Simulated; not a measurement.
# SbAs: a single-point run

Wanted: a converged single-point run for SbAs, and a check of what comes out. The structure is shown as the input types it.

Computed with an electronic-structure code (density functional or hybrid calculation with the settings of its input, plane waves (as first typed), unless a step's input says otherwise).

4 further runs of the same task are left out: 1 for a known fault of the program, 3 that didn't finish.

### Step 1. The structure to begin with

It takes space group R-3m (No. 166, trigonal). The conventional cell has a = 4.086 Å, b = 4.086 Å, c = 10.150 Å, α = 90.00°, β = 90.00°, γ = 120.00°. Sb (site symmetry -3m) has 6 As at 2.90 Å as nearest neighbours. As (site symmetry -3m) is surrounded by 6 Sb at 2.90 Å.

Coordinates:

```cif
data_structure
_symmetry_space_group_name_H-M 'R-3m:H'
_symmetry_Int_Tables_number 166
_cell_length_a 4.0862
_cell_length_b 4.0862
_cell_length_c 10.1499
_cell_angle_alpha 90.000
_cell_angle_beta 90.000
_cell_angle_gamma 120.000
_cell_volume 146.77
loop_
_atom_site_label
_atom_site_type_symbol
_atom_site_symmetry_multiplicity
_atom_site_Wyckoff_symbol
_atom_site_fract_x
_atom_site_fract_y
_atom_site_fract_z
_atom_site_occupancy
Sb1 Sb 3 b 0.33333 0.66667 0.16667 1
As1 As 3 a 0.00000 0.00000 0.00000 1
```

### Step 2. Running it

File input.yaml:

```yaml
crystal:
  lattice:
    - [2.0430915074, 1.1795794318, 3.3833100908]
    - [-2.0430915074, 1.1795794318, 3.3833100908]
    - [0.0, -2.3591588635, 3.3833100909]
  atoms:
    - { symbol: Sb, position: [0.5, 0.5, 0.5] }
    - { symbol: As, position: [0.0, 0.0, 0.0] }
kpoints:
  mp_grid: { grid: [4, 4, 4] }
hamiltonian:
  xc: hse06
scf:
  occupations: { method: fermi_dirac, width: 0.02 }
  n_extra_bands: 4
  max_iter: 72
output:
  forces: true
  stress: true
  eigenvalues: true
basis:
  ecutrho_ratio: 2
```

Command:

```
$ dft run input.yaml --threads 4 --pin off --max-ram 3686MiB --backend cpu --events-out ev --progress --plain --runs-dir out
```

Output, shortened:

```text
Warning: basis.ecutrho_ratio = 2 (ecutrho = 840 eV) is below the records' recommended 1680 eV
Warning: output.stress: scf.convergence.dr2_threshold = 1e-7 eV (the SCF's general default) is looser than the 2e-10 eV advised for a printed stress (1e-10 eV for each atom of the cell: 2). What an SCF threshold leaves in a stress goes as its square root, and in the free energy as the [...]
Warning: output.stress: scf.exx.energy_threshold = 1e-6 eV is looser than the 2e-8 eV advised for a stress under a hybrid functional (1e-8 eV for each atom of the cell: 2). Every SCF of the exchange loop can meet its threshold on dr2 while the loop round them stops early: no threshold on [...]
settings of this run that can trade accuracy for cost: basis.ecutrho_ratio < 4. Do not mix this run's numbers with those of runs without the same settings; the input reference describes each key
Warning: RAYON_NUM_THREADS=4 ignored (pool sized by the plan → 4); use --threads N
scf.n_extra_bands = 4 over 15 filled bands (N_el = 30.0): the run solves 19 bands
[...]
Pseudopotentials: kind: paw
Pseudopotential: Sb, paw, valence charge 15, recommended cutoff 420 eV (normal), Sb.paw
Pseudopotential: As, paw, valence charge 15, recommended cutoff 420 eV (normal), As.paw
Functional definition: HSE06
[...]
Crystal: 2 atoms, lattice volume = 48.922 Å³
Basis set: ecut = 420 eV, 941 PW (Γ), exchange–correlation on 48×48×48 points (8 copies of the dense FFT grid, shifted against one another)
Bands: 19, of which v1, the nominal top of the filled ones, is band 15 counted from 1 (14 counted from 0)
Symmetry: 12 space group operations
Space group: R-3m (ITA 166), of the structure as read, at distance tolerance 3.7e-5 Å
k-points: 13 of 64
[...]
SCF iter   1: F=—  HF=-11340.564035 eV  |F-HF|=—  |Δ(HF+E_count)|=         —  Δρ=3.88e-3  dr2=1.52e-2  ethr=1.77e-3  ⟨swp⟩=7.5  Hψ=979  notcnv=0
[...]
Frozen-core exchange: fock
[...]
SCF 2 stopped early in 5 iterations: F = -11345.818644 eV  dr2 = 2.01e-6
hybrid outer 1: dexx = +5.400e-3 eV, tail = 6.31e-5 eV
[...]
Frozen-core exchange: fock
[...]
SCF iter   5: F=-11345.818685 eV  HF=-11345.818685 eV  |F-HF|=6.91e-10  |Δ(HF+E_count)|=   5.44e-9  Δρ=9.76e-7  dr2=4.49e-10  ethr=4.97e-11  ⟨swp⟩=3.2  Hψ=513  notcnv=0
[...]
hybrid outer 2: dexx = +3.720e-7 eV, tail = 1.86e-8 eV, Δε = 2.11e-3 eV (about 7.20e-5 eV left of the loop's levels)
hybrid SCF converged: 2 outer / 10 inner (+7 warm-up), last move |dexx| = 3.72e-7 eV, tail = 1.86e-8 eV
Stability not checked: this state was not tested for a lower state beside it, because the functional holds exact exchange (a hybrid, or Hartree-Fock), whose exchange loop this test does not read (fock_operator; see scf.lower_state_search)
Free energy (F): -11345.818685 eV
Frozen-core exchange: fock
[...]
E sigma→0 (E₀):  -11345.817967 eV
Entropy (-TS):   -0.001436 eV (-0.718 meV/atom)
Fermi energy:    10.720065 eV
[...]
--- Forces (eV/Å), atoms counted from 1 ---
  atom   1  Sb     0.00000000     0.00000000    -0.00000000
  atom   2  As     0.00000000    -0.00000000     0.00000000
[...]
--- Stress (GPa, compression-positive) ---
       -1.820912       0.000000       0.000000
        0.000000      -1.820912      -0.000000
       -0.000000      -0.000000      -2.138770
  P = ⅓ Tr σ = -1.9269 GPa (-19.269 kbar)
--- Band table (eV; the first three rows and the last of 13) ---
  k-point 0: bands = ["-28.8959", "-28.8959", "-28.8896", "-28.8839", "-28.8839", "-21.0599", "-21.0599", "-21.0548", "-21.0440", "-21.0440", "-4.5340", "5.5797", "8.5127", "8.6949", "8.6949", "15.0702", "15.0702", "15.1447", "16.4694"]
[...]
settings of this run that can trade accuracy for cost: basis.ecutrho_ratio < 4. Do not mix this run's numbers with those of runs without the same settings; the input reference describes each key
```

It took 5.3 s on 4 threads of an x86-64 CPU, shared host; peak memory 0.82 GiB.

### Step 3. A second look at the input

The run converged and reported no error, with warnings (cutoff below recommended, filled band counts differ across k points, stress exchange threshold loose). Its log warns: «basis.ecutrho_ratio = 2 (ecutrho = 840 eV) is below the records' recommended 1680 eV»

In the input, basis.ecutrho_ratio is 2. The grid or cutoff for the density and potential is too coarse for the wavefunction basis: a density holds Fourier components up to twice the waves' wavevector.

Run again and compare: delete basis.ecutrho_ratio (the default then holds).

### Step 4. A check with that setting changed

Besides the cure, the input differs in scf.max_iter.

Edit input.yaml of step 2 so:

```diff
@@ -15,3 +15,2 @@
   n_extra_bands: 4
-  max_iter: 72
 output:
@@ -20,3 +19 @@
   eigenvalues: true
-basis:
-  ecutrho_ratio: 2
```

Command:

```
$ dft run input.yaml --threads 4 --pin off --max-ram 3686MiB --backend cpu --events-out ev --progress --plain --runs-dir out
```

Excerpt of the output:

```text
[...]
Basis set: ecut = 420 eV, 941 PW (Γ), exchange–correlation on 60×60×60 points (8 copies of the dense FFT grid, shifted against one another)
[...]
k-points: 13 of 64
[...]
SCF iter   1: F=—  HF=-11340.564400 eV  |F-HF|=—  |Δ(HF+E_count)|=         —  Δρ=3.89e-3  dr2=1.53e-2  ethr=1.77e-3  ⟨swp⟩=7.5  Hψ=979  notcnv=0
preconditioner: auto → none  [insulator: Δε(μ)=0.098 eV  Ē_g=9.456 eV  σ=0.020 eV  W_gap=0.75  n_scr=14 (ndim 8)  ℏωp=16.8 eV  f_vac=0.001  D(μ)=1.33/eV (n_scr^D=14)]
SCF iter   2: F=—  HF=-11340.561671 eV  |F-HF|=—  |Δ(HF+E_count)|=   2.73e-3  Δρ=1.93e-3  dr2=3.43e-3  ethr=5.08e-5  ⟨swp⟩=3.2  Hψ=536  notcnv=0  defer=1
[...]
SCF iter   4: F=—  HF=-11345.819360 eV  |F-HF|=—  |Δ(HF+E_count)|=   1.61e-9  Δρ=4.31e-6  dr2=1.45e-8  ethr=1.63e-10  ⟨swp⟩=3.3  Hψ=615  notcnv=0
SCF iter   5: F=-11345.819360 eV  HF=-11345.819360 eV  |F-HF|=5.37e-10  |Δ(HF+E_count)|=   4.88e-9  Δρ=9.45e-7  dr2=4.15e-10  ethr=4.36e-11  ⟨swp⟩=3.2  Hψ=513  notcnv=0
[...]
Free energy (F): -11345.819360 eV
[...]
E sigma→0 (E₀):  -11345.818642 eV
[...]
Fermi energy:    10.720026 eV
[...]
  P = ⅓ Tr σ = -1.9169 GPa (-19.169 kbar)
[...]
```

It took 6.6 s on 4 threads of an x86-64 CPU, shared host; peak memory 0.91 GiB.

```tsv
run	ending	energy change	pressure (GPa)	gap (eV)	force (eV/Å)	cycles	time
first try	converged	+0.3 meV/atom	-1.9	0.00	0.00	17	5.3 s
second try	converged	0	-1.9	0.00	0.00	17	6.6 s
```

### Step 5. Outcome

| quantity | value |
| --- | --- |
| first try | converged, 17 SCF cycles |
| setting under test | ecutrho_ratio 2 |
| second try | converged, 17 SCF cycles |
| energy (zero set by the potentials) | -11345.8194 eV |
| pressure | -1.92 GPa |
| gap on the mesh | none (metal on this mesh) |
| largest force | 0.000 eV/Å |

**Reading.** Both runs end at the same energy: the doubtful setting did not spoil the result here.
